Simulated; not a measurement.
# C₇H₉N: a spread of methods and bases, part 2 of 2

Gaussian basis; the settings change from run to run.

## 8. revPBE0/x2c-TZVPPall

This run has unrestricted orbitals, coordinates scaled by 0.92, density fitting with cc-pVTZ-jkfit.

File in.yaml:

```yaml
crystal:
  periodic: [false, false, false]
  atoms:
    - {symbol: C, position_ang: [0.736144, -1.631032, 0.122161]}
    - {symbol: C, position_ang: [0.506243, -0.297434, -0.119827]}
    - {symbol: C, position_ang: [1.402385, 0.445084, -0.644876]}
    - {symbol: C, position_ang: [1.158675, 1.678292, -0.856129]}
    - {symbol: N, position_ang: [0.093868, 2.206520, -0.580449]}
    - {symbol: C, position_ang: [-0.760957, 1.493592, -0.078369]}
    - {symbol: C, position_ang: [-0.621167, 0.248076, 0.175617]}
    - {symbol: C, position_ang: [-1.646849, -0.470071, 0.743710]}
    - {symbol: H, position_ang: [0.642824, -1.843947, 1.101450]}
    - {symbol: H, position_ang: [1.657037, -1.900168, -0.170134]}
    - {symbol: H, position_ang: [0.070824, -2.209068, -0.363753]}
    - {symbol: H, position_ang: [2.291318, 0.063351, -0.889841]}
    - {symbol: H, position_ang: [1.854800, 2.266846, -1.266782]}
    - {symbol: H, position_ang: [-1.629727, 1.939803, 0.142930]}
    - {symbol: H, position_ang: [-2.445011, 0.115300, 0.908985]}
    - {symbol: H, position_ang: [-1.938136, -1.230426, 0.151731]}
    - {symbol: H, position_ang: [-1.372270, -0.874727, 1.623572]}
basis:
  gaussian: {orbitals: x2c-TZVPPall, fitting: {mean_field: cc-pVTZ-jkfit}}
magnetization: {spin_polarized: true, initial_magnetization: 0}
hamiltonian: {xc: {name: revPBE0}}
output: {forces: true}
```

The run is started by

```console
$ dft run in.yaml --threads 2 --pin off --events-out ev --progress --plain --max-ram 32768MiB --backend cuda --devices 0, --max-vram 18GiB
```

Output, shortened:

```text
Functional definition: revPBE0
  name "revPBE0"
  cite "Zhang & Yang, Phys. Rev. Lett. 80, 890 (1998) doi:10.1103/PhysRevLett.80.890"
  cite "Adamo & Barone, J. Chem. Phys. 110, 6158 (1999) doi:10.1063/1.478522"
  cite "Perdew, Burke & Ernzerhof, Phys. Rev. Lett. 77, 3865 (1996) doi:10.1103/PhysRevLett.77.3865"
[...]
902 factors; integrals over basis functions are off by at most 6.5e-1 eV
[...]
mean field -8894.31866248 eV, -326.8601820606 hartree, gradient 4.9e-5 eV, S^2 0.000000; 0 other end points of the search recorded, 0 dependent functions left out
[...]
reference -8894.31870564 eV, -326.8601836465 hartree; 29, 29 occupied and 345, 345 virtual orbitals, 902 factors
Total energy: -8894.31870564 eV, -326.8601836465 hartree
Relativity: scalar
Atom 0 at     0.736144    -1.631032     0.122161 Å, force     0.377081    -1.301519     0.173127 eV/Å
[...]
Atom 7 at    -1.646849    -0.470071     0.743710 Å, force    -1.049700    -0.594235     0.548901 eV/Å
Atom 8 at     0.642824    -1.843947     1.101450 Å, force    -0.332160    -0.968180     3.642094 eV/Å
Atom 9 at     1.657037    -1.900168    -0.170134 Å, force     3.470527    -1.209371    -1.051556 eV/Å
Atom 10 at     0.070824    -2.209068    -0.363753 Å, force    -2.434874    -2.311272    -1.745637 eV/Å
Atom 11 at     2.291318     0.063351    -0.889841 Å, force     3.552162    -1.483746    -0.989053 eV/Å
Atom 12 at     1.854800     2.266846    -1.266782 Å, force     2.957477     2.316234    -1.699621 eV/Å
Atom 13 at    -1.629727     1.939803     0.142930 Å, force    -3.587209     1.711643     0.946227 eV/Å
Atom 14 at    -2.445011     0.115300     0.908985 Å, force    -3.128769     2.069757     0.701455 eV/Å
Atom 15 at    -1.938136    -1.230426     0.151731 Å, force    -1.202651    -2.910573    -2.100471 eV/Å
Atom 16 at    -1.372270    -0.874727     1.623572 Å, force     0.878887    -1.601761     3.316684 eV/Å
Dipole moment:     0.017972    -0.573837     0.134919 e Å
```

Wall time 7.5 s (1 × H100 (card shared with other runs) with 2 threads of AMD EPYC 7R13, shared host).

Largest force 8.387 eV/Å, dipole 2.83 D, ⟨S²⟩ 0.000.

## 9. HSE06/cc-pVDZ

Options: D3(BJ) dispersion.

File in.yaml:

```yaml
crystal:
  periodic: [false, false, false]
  atoms:
    - {symbol: C, position_ang: [0.800157, -1.772860, 0.132784]}
    - {symbol: C, position_ang: [0.550264, -0.323298, -0.130247]}
    - {symbol: C, position_ang: [1.524331, 0.483786, -0.700953]}
    - {symbol: C, position_ang: [1.259430, 1.824230, -0.930575]}
    - {symbol: N, position_ang: [0.102030, 2.398391, -0.630922]}
    - {symbol: C, position_ang: [-0.827127, 1.623470, -0.085184]}
    - {symbol: C, position_ang: [-0.675182, 0.269648, 0.190888]}
    - {symbol: C, position_ang: [-1.790053, -0.510947, 0.808381]}
    - {symbol: H, position_ang: [0.698722, -2.004290, 1.197228]}
    - {symbol: H, position_ang: [1.801127, -2.065400, -0.184928]}
    - {symbol: H, position_ang: [0.076983, -2.401161, -0.395383]}
    - {symbol: H, position_ang: [2.490563, 0.068860, -0.967219]}
    - {symbol: H, position_ang: [2.016087, 2.463963, -1.376937]}
    - {symbol: H, position_ang: [-1.771442, 2.108481, 0.155359]}
    - {symbol: H, position_ang: [-2.657621, 0.125326, 0.988028]}
    - {symbol: H, position_ang: [-2.106670, -1.337419, 0.164925]}
    - {symbol: H, position_ang: [-1.491598, -0.950790, 1.764752]}
basis:
  gaussian: {orbitals: cc-pVDZ}
hamiltonian: {xc: {name: HSE06}, dispersion: d3bj}
output: {forces: true}
```

The run is started by

```console
$ dft run in.yaml --threads 2 --pin off --events-out ev --progress --plain --max-ram 32768MiB --backend cpu
```

Output, shortened:

```text
Functional definition: HSE06
  name "HSE06"
  cite "Heyd, Scuseria & Ernzerhof, J. Chem. Phys. 118, 8207 (2003) doi:10.1063/1.1564060"
  cite "Krukau, Vydrov, Izmaylov & Scuseria, J. Chem. Phys. 125, 224106 (2006) doi:10.1063/1.2404663"
  cite "Heyd & Scuseria, J. Chem. Phys. 120, 7274 (2004) doi:10.1063/1.1668634"
  cite "Ernzerhof & Perdew, J. Chem. Phys. 109, 3313 (1998) doi:10.1063/1.476928"
  cite "Perdew, Burke & Ernzerhof, Phys. Rev. Lett. 77, 3865 (1996) doi:10.1103/PhysRevLett.77.3865"
  parent pbe
[...]
  # The whole range is PBE's own exchange, as in plane waves. The composition of these papers is wPBEh.
[...]
1445 factors; integrals over basis functions are off by at most 1.1e-3 eV
127 factors; integrals over basis functions are off by at most 2.5e-7 eV
[...]
Atom 7 at    -1.790053    -0.510947     0.808381 Å, force     0.131684     0.092131    -0.072593 eV/Å
Atom 8 at     0.698722    -2.004290     1.197228 Å, force    -0.025507    -0.068997     0.270319 eV/Å
Atom 9 at     1.801127    -2.065400    -0.184928 Å, force     0.257736    -0.092359    -0.076709 eV/Å
Atom 10 at     0.076983    -2.401161    -0.395383 Å, force    -0.181637    -0.168121    -0.130973 eV/Å
Atom 11 at     2.490563     0.068860    -0.967219 Å, force     0.260020    -0.119881    -0.069525 eV/Å
Atom 12 at     2.016087     2.463963    -1.376937 Å, force     0.208004     0.183924    -0.125024 eV/Å
Atom 13 at    -1.771442     2.108481     0.155359 Å, force    -0.254400     0.138062     0.063065 eV/Å
Atom 14 at    -2.657621     0.125326     0.988028 Å, force    -0.233006     0.152691     0.052202 eV/Å
Atom 15 at    -2.106670    -1.337419     0.164925 Å, force    -0.086193    -0.216303    -0.157465 eV/Å
Atom 16 at    -1.491598    -0.950790     1.764752 Å, force     0.068565    -0.118505     0.245896 eV/Å
Dipole moment:     0.016198    -0.565374     0.133528 e Å
```

Run time: 5.5 s. Hardware: 2 threads of AMD EPYC 7R13, shared host.

Largest force 0.504 eV/Å, dipole 2.79 D.

## 10. PBE0/ANO-RCC-VTZP

This run has multiplicity 3, atoms shaken by 0.15 Å, D4 dispersion.

File in.yaml:

```yaml
crystal:
  periodic: [false, false, false]
  atoms:
    - {symbol: C, position_ang: [0.556196, -1.783691, 0.074563]}
    - {symbol: C, position_ang: [0.258838, -0.254634, 0.109492]}
    - {symbol: C, position_ang: [1.585046, 0.398203, -0.841485]}
    - {symbol: C, position_ang: [1.038858, 1.872307, -1.046442]}
    - {symbol: N, position_ang: [0.182479, 2.351135, -0.342917]}
    - {symbol: C, position_ang: [-0.863463, 1.637381, 0.072951]}
    - {symbol: C, position_ang: [-0.866849, 0.488344, 0.154350]}
    - {symbol: C, position_ang: [-1.678116, -0.483676, 0.733587]}
    - {symbol: H, position_ang: [0.558268, -2.160807, 1.176663]}
    - {symbol: H, position_ang: [1.872501, -2.024730, -0.192670]}
    - {symbol: H, position_ang: [0.018374, -2.397838, -0.369608]}
    - {symbol: H, position_ang: [2.359892, -0.114667, -0.978018]}
    - {symbol: H, position_ang: [1.827497, 2.461715, -1.194093]}
    - {symbol: H, position_ang: [-1.650712, 2.154410, -0.093503]}
    - {symbol: H, position_ang: [-2.831651, 0.237769, 1.007106]}
    - {symbol: H, position_ang: [-2.094259, -1.260443, 0.244151]}
    - {symbol: H, position_ang: [-1.158407, -0.777651, 1.710479]}
basis:
  gaussian: {orbitals: ANO-RCC-VTZP}
magnetization: {spin_polarized: true, initial_magnetization: 2}
hamiltonian: {xc: {name: PBE0}, dispersion: d4}
```

The run is started by

```console
$ dft run in.yaml --threads 2 --pin off --events-out ev --progress --plain --max-ram 32768MiB --backend cuda --devices 0, --max-vram 18GiB
```

Output:

```text
Functional definition: PBE0
  name "PBE0"
  cite "Adamo & Barone, J. Chem. Phys. 110, 6158 (1999) doi:10.1063/1.478522"
  cite "Perdew, Burke & Ernzerhof, Phys. Rev. Lett. 77, 3865 (1996) doi:10.1103/PhysRevLett.77.3865"
  parent pbe
  parameter a = 0.25
  parameter kappa = 0.804
  parameter beta = 0.06672455060314922
  exchange = (1 - a)*pbe_x(kappa = kappa, mu = beta*pi^2/3) + a*exact_x
  correlation = pbe_c(beta = beta)
2301 factors; their error is unknown
mean field evaluation 1: about -8864.0969 eV, gradient 5.7e1 eV
mean field evaluation 2: about -8843.3108 eV, gradient 8.3e1 eV
mean field evaluation 4: about -8878.6743 eV, gradient 9.8e0 eV
mean field evaluation 8: about -8879.1605 eV, gradient 3.2e-1 eV
mean field evaluation 16: about -8879.1183 eV, gradient 4.4e-3 eV
mean field -8879.11824908 eV, -326.3015771712 hartree, gradient 5.7e-5 eV, S^2 2.038147; 2 other end points of the search recorded, 0 dependent functions left out
reference -8879.11831412 eV, -326.3015795615 hartree; 30, 28 occupied and 336, 338 virtual orbitals, 2301 factors
Total energy: -8879.51200882 eV, -326.3160475748 hartree
Relativity: scalar
```

Run time: 12 s. Hardware: 1 × H100 (card shared with other runs) with 2 threads of AMD EPYC 7R13, shared host; peak host memory 1.1 GiB.

⟨S²⟩ 2.038.

## 11. The runs in one table

```csv
level,charge,multiplicity,geometry,functions,energy (eV),time
CCSD/def2-TZVPD,0,1,relaxed,377,-8880.902,20 s
r2SCAN0/6-31++G**,0,1,shaken,206,-8864.908,8 s
PBE-QIDH/6-31++G**,1,2,relaxed,206,-8876.611,78 s
wB97M-V/aug-pcseg-2,0,1,shaken,575,-8893.634,12 s
rPW86-PBE/def2-SVP,0,1,shaken,157,-8894.566,3.2 s
PBE-QIDH/6-31++G**,-1,2,relaxed,206,-8881.742,3.5 min
revPBE0/x2c-TZVPPall,0,1,scaled,374,-8894.319,7.5 s
HSE06/cc-pVDZ,0,1,relaxed,157,-8885.669,5.5 s
PBE0/ANO-RCC-VTZP,0,3,shaken,366,-8879.512,12 s
```

## 12. Summary of results

The summary covers parts 1 to 2.

```
                                         quantity                        value
                                             runs                            9
                                         quickest    rPW86-PBE/def2-SVP, 3.2 s
                                          slowest  PBE-QIDH/6-31++G**, 3.5 min
spread of total energies, same state and geometry                       4.8 eV
```

Run time spans a factor of 65, from rPW86-PBE/def2-SVP to PBE-QIDH/6-31++G**. The jobs differ in tasks and options as well as level. Total energies at one charge and spin differ by 5 eV between levels, so only differences within one level mean anything. At the PBE0-D4/def2-TZVP geometry and in the same state, runs without warnings or point charges leave forces up to 0.50 eV/Å (HSE06/cc-pVDZ), against 45.1 eV/Å where the atoms were moved.
